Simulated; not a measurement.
# Zr3Mn: one candidate structure, part 2 of 2

Where does Zr3Mn go from the start given, structure listed in a database for this formula (Pm-3m, No. 221)?

DFT PBE, scalar-relativistic, plane waves, PAW. Earlier steps stand in the parts before.

## Step 4: Changed: occupations.method tetrahedron_uncorrected, n_extra_bands 32, width left out

input.yaml reads:

```yaml
crystal:
  lattice:
    - [4.37322, 0.0, 0.0]
    - [0.0, 4.37322, 0.0]
    - [0.0, 0.0, 4.37322]
  atoms:
    - { symbol: Zr, position: [0.0, 0.5, 0.5], spin: -0.15 }
    - { symbol: Zr, position: [0.5, 0.0, 0.5], spin: -0.15 }
    - { symbol: Zr, position: [0.5, 0.5, 0.0], spin: -0.15 }
    - { symbol: Mn, position: [0.0, 0.0, 0.0], spin: 3.84 }
basis:
  ecutwfc: 420
kpoints:
  mp_grid: { grid: [10, 10, 10] }
hamiltonian:
  xc: pbe
scf:
  occupations: { method: tetrahedron_uncorrected }
  n_extra_bands: 32
output:
  forces: true
  eigenvalues: true
  stress: true
magnetization:
  spin_polarized: true
relax:
  adjacent_minimum: "off"
  f_tol: 0.01
  max_steps: 80
  cell: { stress_tol: 0.05 }
```

Command:

```console
dft run input.yaml --threads 1 --pin off --max-ram 2560MiB --backend cpu --events-out ev --progress --plain --runs-dir out
```

Output:

```text
Warning: relax: with tetrahedron occupations the Hellmann–Feynman forces and the energy need not agree along the walk (scf.occupations.method in the input reference, under Limitations); prefer a smearing scheme for the relaxation and re-run the relaxed geometry with tetrahedron occupations for the final energies/DOS
Warning: RAYON_NUM_THREADS=1 ignored (pool sized by the plan → 1); use --threads N
scf.n_extra_bands = 32 over 26 filled bands (N_el = 51.0): the run solves 58 bands
Engine: dft, aarch64-unknown-linux-gnu
Pseudopotentials: kind: paw
Pseudopotential: Zr, paw, valence charge 12, recommended cutoff 420 eV (normal), Zr.paw
Pseudopotential: Mn, paw, valence charge 15, recommended cutoff 420 eV (normal), Mn.paw
Functional definition: PBE
  parameter kappa = 0.804
  parameter beta = 0.06672455060314922
  exchange = pbe_x(kappa = kappa, mu = beta*pi^2/3)
  correlation = pbe_c(beta = beta)
Crystal: 4 atoms, lattice volume = 83.638 Å³
Basis set: ecut = 420 eV, 1647 PW (Γ), exchange–correlation on 60×60×60 points (8 copies of the dense FFT grid, shifted against one another)
Bands: 58, of which v1, the nominal top of the filled ones, is band 26 counted from 1 (25 counted from 0)
Symmetry: 48 space group operations
Space group: Pm-3m (ITA 221), of the structure as read, at distance tolerance 4.4e-5 Å
Magnetic group: BNS 221.92 (UNI 1594), of the structure as read, at distance tolerance 4.4e-5 Å
k-points: 56 of 1000
Non-local potential: Zr, projectors of the file, l = 0: 3, l = 1: 2, l = 2: 2, l = 3: 2
Non-local potential: Mn, projectors of the file, l = 0: 3, l = 1: 2, l = 2: 3, l = 3: 1
PAW form: soft (Blöchl's): semilocal exchange-correlation on the pseudo side does not see the compensation charge
PAW one-centre angular grid: Zr, 590 points (default); XC on 64 Gauss nodes
PAW one-centre angular grid: Mn, 590 points (default); XC on 64 Gauss nodes
Initial density: superposition of atomic densities (chi_scale 0.1, normalization cell)
Starting moments: Σ|m| = 4.29 μB on 4 of 4 sites
Initial wavefunctions: pseudopotential atomic-orbital guess
Functional: x = pbe(κ = 0.804, μ = 0.2195149727645171), c = pbe(β = 0.06672455060314922)
iter 1 solved again at ethr=1.80e-3 eV; its pass at ethr=3.10e-3 eV (dr2=9.20e-1 eV) is discarded
SCF iter   1: F=—  HF=-16449.702226 eV  |F-HF|=—  |Δ(HF+E_count)|=         —  Δρ=2.38e-2 (↑1.80e-2 ↓2.38e-2)  dr2=9.20e-1  dr2_m=1.96e-1  M=3.407 μB ∫|m|=3.820 μB  β_m=0.30  ethr=1.80e-3  ⟨swp⟩=4.8  Hψ=34169  notcnv=0
preconditioner: auto → Kerker (q_TF=auto, 2.512 Å⁻¹)  [metal: no gap  n_scr=26 (ndim 8)  ℏωp=17.7 eV  f_vac=0.000]
spin=Collinear: Kerker preconditioning applied to the charge; magnetization (m = ρ↑ − ρ↓) channel mixes plain (no charge-response kernel on spin).
SCF iter   2: F=—  HF=-16449.703831 eV  |F-HF|=—  |Δ(HF+E_count)|=   1.60e-3  Δρ=1.68e-2 (↑1.68e-2 ↓1.36e-2)  dr2=4.72e-1  dr2_m=8.69e-2  M=3.472 μB ∫|m|=3.921 μB  β_m=0.30  ethr=1.80e-3  ⟨swp⟩=2.0  Hψ=9648  notcnv=0  defer=294
SCF iter   3: F=—  HF=-16449.692826 eV  |F-HF|=—  |Δ(HF+E_count)|=   1.10e-2  Δρ=1.35e-2 (↑7.88e-3 ↓1.35e-2)  dr2=3.02e-1  dr2_m=4.27e-2  M=3.407 μB ∫|m|=3.894 μB  β_m=0.30  ethr=9.26e-4  ⟨swp⟩=2.1  Hψ=9052  notcnv=0  defer=516
SCF iter   4: F=—  HF=-16449.664733 eV  |F-HF|=—  |Δ(HF+E_count)|=   2.81e-2  Δρ=4.58e-3 (↑4.46e-3 ↓4.58e-3)  dr2=1.69e-2  dr2_m=1.22e-2  M=3.499 μB ∫|m|=3.991 μB  β_m=0.30  ethr=5.92e-4  ⟨swp⟩=2.8  Hψ=10165  notcnv=0  defer=1619
SCF iter   5: F=—  HF=-16449.684202 eV  |F-HF|=—  |Δ(HF+E_count)|=   1.95e-2  Δρ=3.42e-3 (↑3.42e-3 ↓3.08e-3)  dr2=4.46e-3  dr2_m=7.43e-3  M=3.485 μB ∫|m|=4.006 μB  β_m=0.30  ethr=3.32e-5  ⟨swp⟩=2.3  Hψ=7619  notcnv=0  defer=1962
SCF iter   6: F=—  HF=-16449.694290 eV  |F-HF|=—  |Δ(HF+E_count)|=   1.01e-2  Δρ=2.37e-3 (↑2.30e-3 ↓2.37e-3)  dr2=2.53e-4  dr2_m=4.13e-3  M=3.473 μB ∫|m|=4.016 μB  β_m=0.30  ethr=8.74e-6  ⟨swp⟩=2.2  Hψ=7676  notcnv=0  defer=2066
SCF iter   7: F=—  HF=-16449.699940 eV  |F-HF|=—  |Δ(HF+E_count)|=   5.65e-3  Δρ=1.72e-3 (↑1.72e-3 ↓1.68e-3)  dr2=3.38e-5  dr2_m=2.20e-3  M=3.471 μB ∫|m|=4.033 μB  β_m=0.30  ethr=4.96e-7  ⟨swp⟩=2.4  Hψ=9200  notcnv=0  defer=2173
SCF iter   8: F=—  HF=-16449.703083 eV  |F-HF|=—  |Δ(HF+E_count)|=   3.14e-3  Δρ=1.26e-3 (↑1.24e-3 ↓1.26e-3)  dr2=7.52e-6  dr2_m=1.19e-3  M=3.468 μB ∫|m|=4.046 μB  β_m=0.30  ethr=6.62e-8  ⟨swp⟩=3.1  Hψ=10066  notcnv=0  defer=2173
Mixer restart at iter 8: flushing history
spin-set hold released at iteration 8 (site moments contracting): the magnetisation degrees of freedom join the quasi-Newton model from the next iteration; the mixer history was flushed
SCF iter   9: F=—  HF=-16449.704855 eV  |F-HF|=—  |Δ(HF+E_count)|=   1.77e-3  Δρ=9.50e-4 (↑9.45e-4 ↓9.50e-4)  dr2=1.12e-4  dr2_m=6.73e-4  M=3.466 μB ∫|m|=4.057 μB  β_m=0.65  ethr=1.47e-8  ⟨swp⟩=3.3  Hψ=10679  notcnv=0  defer=2173
SCF iter  10: F=—  HF=-16449.707617 eV  |F-HF|=—  |Δ(HF+E_count)|=   2.76e-3  Δρ=1.25e-3 (↑1.25e-3 ↓1.16e-3)  dr2=5.49e-3  dr2_m=3.21e-5  M=3.440 μB ∫|m|=4.080 μB  β_m=0.45  ethr=1.47e-8  ⟨swp⟩=3.9  Hψ=12280  notcnv=0  defer=2173  recentre
SCF iter  11: F=—  HF=-16449.707256 eV  |F-HF|=—  |Δ(HF+E_count)|=   3.61e-4  Δρ=3.56e-4 (↑2.06e-4 ↓3.56e-4)  dr2=6.40e-5  dr2_m=5.80e-5  M=3.450 μB ∫|m|=4.092 μB  β_m=0.72  ethr=1.47e-8  ⟨swp⟩=3.2  Hψ=10566  notcnv=0  defer=2257
SCF iter  12: F=—  HF=-16449.707377 eV  |F-HF|=—  |Δ(HF+E_count)|=   1.21e-4  Δρ=8.41e-5 (↑7.74e-5 ↓8.41e-5)  dr2=1.31e-6  dr2_m=4.82e-6  M=3.434 μB ∫|m|=4.104 μB  β_m=0.86  ethr=1.47e-8  ⟨swp⟩=3.2  Hψ=9892  notcnv=0  defer=2307
SCF iter  13: F=—  HF=-16449.707391 eV  |F-HF|=—  |Δ(HF+E_count)|=   1.40e-5  Δρ=5.14e-5 (↑4.56e-5 ↓5.14e-5)  dr2=8.92e-7  dr2_m=1.67e-6  M=3.425 μB ∫|m|=4.109 μB  β_m=0.93  ethr=2.58e-9  ⟨swp⟩=2.7  Hψ=8453  notcnv=0  defer=2307
SCF iter  14: F=—  HF=-16449.707396 eV  |F-HF|=—  |Δ(HF+E_count)|=   4.85e-6  Δρ=2.46e-5 (↑2.46e-5 ↓2.15e-5)  dr2=1.08e-7  dr2_m=3.74e-7  M=3.418 μB ∫|m|=4.110 μB  β_m=0.97  ethr=1.75e-9  ⟨swp⟩=2.2  Hψ=7771  notcnv=0  defer=2307
SCF iter  15: F=—  HF=-16449.707398 eV  |F-HF|=—  |Δ(HF+E_count)|=   1.97e-6  Δρ=2.59e-5 (↑2.47e-5 ↓2.59e-5)  dr2=2.59e-6  dr2_m=1.42e-8  M=3.412 μB ∫|m|=4.112 μB  β_m=0.78  ethr=1.96e-10  ⟨swp⟩=4.0  Hψ=15402  notcnv=0  recentre
iter 16 did not close the SCF: its close was put off for a magnetic moment that had not settled (scf_convergence_deferred on its scf_iter line)
SCF iter  16: F=-16449.707398 eV  HF=-16449.707398 eV  |F-HF|=5.30e-8  |Δ(HF+E_count)|=   4.08e-7  Δρ=9.63e-6 (↑9.63e-6 ↓8.35e-6)  dr2=3.10e-8  dr2_m=5.28e-8  M=3.414 μB ∫|m|=4.112 μB  β_m=0.89  ethr=1.96e-10  ⟨swp⟩=2.0  Hψ=19025  notcnv=0
SCF iter  17: F=-16449.707398 eV  HF=-16449.707398 eV  |F-HF|=2.53e-9  |Δ(HF+E_count)|=   2.53e-7  Δρ=1.75e-6 (↑1.75e-6 ↓1.57e-6)  dr2=8.77e-10  dr2_m=1.99e-9  M=3.411 μB ∫|m|=4.112 μB  ethr=6.08e-11  ⟨swp⟩=1.6  Hψ=16656  notcnv=0
SCF 1 converged in 17 iterations: F = -16449.707398 eV  dr2 = 8.77e-10
relax step   1: F+E_penalty+E_count = -16449.70739789 eV  Δ(F+E_penalty+E_count) = +0.000e0 eV  max|allowed force component| = 2.353e-29 eV/Å  Δτ_max = 0.0000 Å  P = -0.125 GPa  Ω = 83.638 Å³  (17 SCF iters, dr2 threshold 1.00e-7 eV, accepted)
[... 16 lines left out ...]
relax step   2: F+E_penalty+E_count = -16449.70743128 eV  Δ(F+E_penalty+E_count) = -3.338e-5 eV  max|allowed force component| = 9.499e-30 eV/Å  Δτ_max = 0.0000 Å  P = +0.132 GPa  Ω = 83.392 Å³  energy of the carried Pulay correction = +3.806e-5 eV  (8 SCF iters, dr2 threshold 3.91e-8 eV, rejected (line search))
[... 15 lines left out ...]
relax step   3: F+E_penalty+E_count = -16449.70746345 eV  Δ(F+E_penalty+E_count) = -6.555e-5 eV  max|allowed force component| = 1.026e-29 eV/Å  Δτ_max = 0.0000 Å  P = -0.000 GPa  Ω = 83.518 Å³  energy of the carried Pulay correction = +1.853e-5 eV  (10 SCF iters, accepted)
[... 9 lines left out ...]
relax step   4: F+E_penalty+E_count = -16449.70744640 eV  Δ(F+E_penalty+E_count) = +1.705e-5 eV  max|allowed force component| = 7.428e-30 eV/Å  Δτ_max = 0.0000 Å  P = -0.000 GPa  Ω = 83.518 Å³  stress off target by 4.04e-4 GPa  SCF on the basis re-selected at this cell (its energy is not comparable with the rows above)  (5 SCF iters)
basis re-selected at this cell: Δ(F+E_penalty+E_count) = +1.705e-5 eV, ΔP = -0.000 GPa vs the last step (what re-selecting the basis moved, of the pressure what is left beyond the Pulay correction that the steps carried, after the strain that the cell walked since its last selection, with what the two solves' SCF thresholds leave and, on support functions, any second-order correction that the steps lacked; it is no measure of the basis error at this ecutwfc). This SCF's stress stands 4.04e-4 GPa from its target on what of the cell is left free (relax.cell.stress_tol is 5.00e-2 GPa) and its largest allowed force component is 7.43e-30 eV/Å (relax.f_tol is 1.00e-2 eV/Å): within both
SCF converged after 5 iterations
Magnetization: 3.4044 μB (27.2022 up, 23.7978 down)
Absolute magnetization: 4.1074 μB (∫|ρ↑−ρ↓|, with the PAW one-centre terms)
Spin contamination: 0.6322 ħ² per cell (⟨S²⟩ above its minimum at these occupations)
Per-site moments (μB) at R_I (Å): [(-0.06495079486363388, 1.2749778960017204), (-0.06495079486363398, 1.2749778960017204), (-0.06495079486363398, 1.2749778960017204), (3.6097964212420095, 1.2749778960017204)]
Free energy (F): -16449.707446 eV
Harris-Foulkes:  -16449.707446 eV  (|F-HF|=7.28e-12)
Internal energy: -16449.706837 eV  (E = F + TS)
E sigma→0 (E₀):  -16449.707446 eV
Entropy (-TS):   -0.000610 eV (-0.152 meV/atom)
Fermi energy:    14.150493 eV
--- Per-component energies (eV) ---
  E_band       = -528.131206
  E_kinetic    = 1300.014578
  E_local      = -4023.707170  (includes V_loc(G=0)·N_el)
  E_nonlocal   = 487.647816
  E_hartree    = 1483.589613
  E_xc         = -597.193383
  E_vxc        = -716.345403  (∫ρ·V_xc dr)
  E_paw        = -10164.387415  (= ΣΔE_a)
  E_vpaw       = -542.920263  (= ΣTr[D̂ρ^β])
  E_aug_tail   = 0.000063  (compensation charges beyond the density's cutoff)
  E_ewald      = -4935.670939
  E_smearing   = -0.000610  (= −TS)
  E_closure    = -0.000000  (closes the sum)
  Σ components = -16449.707446   (vs F -16449.707446, Δ=0.00e0)
--- Forces (eV/Å), atoms counted from 1 ---
  atom   1  Zr     0.00000000     0.00000000     0.00000000
  atom   2  Zr    -0.00000000     0.00000000    -0.00000000
  atom   3  Zr     0.00000000    -0.00000000    -0.00000000
  atom   4  Mn    -0.00000000     0.00000000     0.00000000
  max |Σ_I F_I| component: 8.15e-30 eV/Å
--- Stress (GPa, compression-positive) ---
       -0.000404      -0.000000       0.000000
       -0.000000      -0.000404      -0.000000
        0.000000       0.000000      -0.000404
  P = ⅓ Tr σ = -0.0004 GPa (-0.004 kbar)
--- Band table (eV; the first three rows and the last of 112) ---
  k-point 0 ↑: bands = ["-66.8101", "-35.5337", "-35.5337", "-35.5337", "-34.4139", "-34.1991", "-34.1991", "-12.8211", "-12.8211", "-12.8211", "-12.2452", "-12.2452", "-12.2452", "-11.9481", "-11.9481", "-11.9481", "8.1318", "10.5481", "10.7106", "10.7106", "11.1382", "11.1382", "11.1382", "13.5089", "13.5089", "13.5089", "14.2832", "14.2832", "16.7273", "16.7273", "16.7273", "17.3943", "17.3943", "17.3943", "18.7929", "18.7929", "20.0614", "20.5476", "20.5476", "20.5476", "23.3042", "23.3042", "23.3042", "23.6656", "25.8460", "25.8460", "25.8460", "25.9497", "26.1064", "26.1064", "30.2880", "30.2880", "30.2880", "32.1158", "32.8803", "32.8803", "33.0475", "33.0475"]
[... 3 lines left out ...]
--- Relaxed structure (3 steps of the walk, 2 accepted, 1 SCFs on fresh bases) ---
  F+E_penalty+E_count = -16449.70744640 eV   max|allowed force component| = 7.428e-30 eV/Å   (the final SCF, on the basis selected at the relaxed cell)
  cell:  # Å, volume = 83.5182 Å³
    - [4.371129775155264, -1.925929944387236e-34, 6.419766481290786e-35]
    - [-2.5679065925163143e-34, 4.371129775155264, 0.0]
    - [-6.419766481290786e-35, 0.0, 4.371129775155264]
  atoms:
    - { symbol: Zr, position: [-8.241469983569285e-48, 0.5, 0.5] }
    - { symbol: Zr, position: [0.5, 4.3779885951310165e-48, 0.5] }
    - { symbol: Zr, position: [0.5, 0.5, -7.927420130133452e-48] }
    - { symbol: Mn, position: [-2.993574052679624e-47, -8.13584585745682e-48, 5.423897238304547e-48] }
```

Wall time 2.4 min (1 thread of Arm Neoverse V1, shared host); peak memory 0.65 GiB.

| run | ending | energy change | pressure (GPa) | gap (eV) | abs. moment (μB) | force (eV/Å) | cycles | time |
| --- | --- | --- | --- | --- | --- | --- | --- | --- |
| step 3 | converged | 0 | 0.0 | 0.00 | 4.07 | 0.00 | - | 1.9 min |
| variant | converged | +10.7 meV/atom (σ→0) | 0.0 | 0.00 | 4.11 | 0.00 | 40 | 2.4 min |

Changing the smearing and band count moves the energy by +10.7 meV/atom (σ→0 values), and the final volume goes from 83.40 to 83.52 Å³.

## Step 5: Results

What follows sums up all 2 parts. Changes of volume or cell count from the first structure of part 1.

Formation energies count from the elements, computed with the same settings in runs not shown here.

| quantity | value |
| --- | --- |
| cell | a = 4.369 Å, b = 4.369 Å, c = 4.369 Å, α = 90.00°, β = 90.00°, γ = 90.00° |
| space group | Pm-3m (No. 221) |
| volume | 20.85 Å³/atom |
| gap on the mesh | none (metal) |
| formation energy from the elements | +0.154 eV/atom |
| largest moment | 3.60 μB |

In words: The space group stayed Pm-3m, and from the first guess the volume went from 20.91 to 20.85 Å³/atom. The formation energy of +0.15 eV/atom is positive, so the elements lie lower than this structure; another structure of the compound can lie lower.
